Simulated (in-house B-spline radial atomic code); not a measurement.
# Cd⁺: ionisation energy by several methods

Wanted: one ionisation energy, Cd⁺ to configuration [Kr] 4d10, up the ladder of functionals.

The numbers are computed with in-house B-spline radial atomic code version 1 (scalar-relativistic (X2C), several functionals, spin-polarised; spherical all-electron atom at the radial basis limit), except any that are marked as measured or tabulated.

### Step 1. The system

```
element       : cadmium (Z = 48)
charge        : +1
electrons     : 47
configuration : [Kr] 4d10 5s1
nucleus       : Fermi, rms radius 4.609 fm
```

Outer shells as boxes (Hund's rule):

[Kr] 4d10 5s1
```
[Kr] core
4d [↑↓][↑↓][↑↓][↑↓][↑↓]
5s [↑ ]
```

Where spins are not typed, each open shell is filled with up spins first.

### Step 2. Hartree-Fock

Settings of the run:

```ini
Z = 48
electrons = 47.0
configuration = [Kr] 4d10 5s1
hamiltonian = x2c
method = hf
spin_polarised = True
nucleus = fermi
rms_radius = 4.6087
mass_number = 114
atomic_mass = 113.903364998
speed_of_light = 137.035999084
```

### Step 3. B3LYP, a global hybrid

Settings: those of step 2 with these lines changed.

```diff
@@ -4,3 +4,3 @@
 hamiltonian = x2c
-method = hf
+method = b3lyp
 spin_polarised = True
```

### Step 4. BHandHLYP, a global hybrid

Settings: those of step 3 with these lines changed.

```diff
@@ -4,3 +4,3 @@
 hamiltonian = x2c
-method = b3lyp
+method = bhandhlyp
 spin_polarised = True
```

### Step 5. TPSSh, a global hybrid

Settings: those of step 4 with these lines changed.

```diff
@@ -4,3 +4,3 @@
 hamiltonian = x2c
-method = bhandhlyp
+method = tpssh
 spin_polarised = True
```

### Step 6. SCAN, a meta-GGA

Settings: those of step 5 with these lines changed.

```diff
@@ -4,3 +4,3 @@
 hamiltonian = x2c
-method = tpssh
+method = scan,scan
 spin_polarised = True
```

### Step 7. LC-ωPBE, a range-separated hybrid

Settings: those of step 6 with these lines changed.

```diff
@@ -4,3 +4,3 @@
 hamiltonian = x2c
-method = scan,scan
+method = lc_wpbe
 spin_polarised = True
```

Before running: The tabulated ionisation energy is 16.9083 ± 1.2e-05 eV (measured; NIST Atomic Spectra Database). What does each method give, and which comes nearest?

The runs gave:

| method | rung | total energy (hartree) | ΔSCF (eV) | −ε highest (eV) | ΔSCF less tabulated (eV) |
| --- | --- | --- | --- | --- | --- |
| SCAN | meta-GGA | -5594.1207 | 17.325 | 13.885 (5s up) | +0.416 |
| B3LYP | global hybrid | -5593.7834 | 17.347 | 14.195 (5s up) | +0.438 |
| BHandHLYP | global hybrid | -5593.7037 | 16.848 | 14.902 (5s up) | -0.060 |
| TPSSh | global hybrid | -5593.4970 | 16.924 | 13.620 (5s up) | +0.015 |
| LC-ωPBE | range-separated hybrid | -5593.2706 | 16.760 | 16.508 (5s up) | -0.148 |
| Hartree-Fock | Hartree-Fock | -5591.1236 | 15.572 | 15.718 (5s up) | -1.337 |

The tabulated ionisation energy is 16.9083 ± 1.2e-05 eV (measured; NIST Atomic Spectra Database). TPSSh comes nearest (+0.015 eV) and Hartree-Fock is farthest (-1.337 eV, 7.9 %). Mean absolute error by rung (exchange-only levels left out): meta-GGA 0.42 eV, global hybrid 0.17 eV, range-separated hybrid 0.15 eV, Hartree-Fock 1.34 eV. Relativistic terms that these runs lack can be as large as the gaps between close methods, so the nearest may be so by luck. Spin-orbit coupling is left out. For the semilocal functionals minus the highest level recovers only 80 % of their own ΔSCF value, a mark of self-interaction.

**Sources of the measured values.**

From NIST Atomic Spectra Database: ionisation energy of Cd⁺ 16.9083 eV.

Timing: 6 timed runs behind this took 0.6 to 3.1 s of wall time each (median 0.8 s), on one thread (processor not recorded).
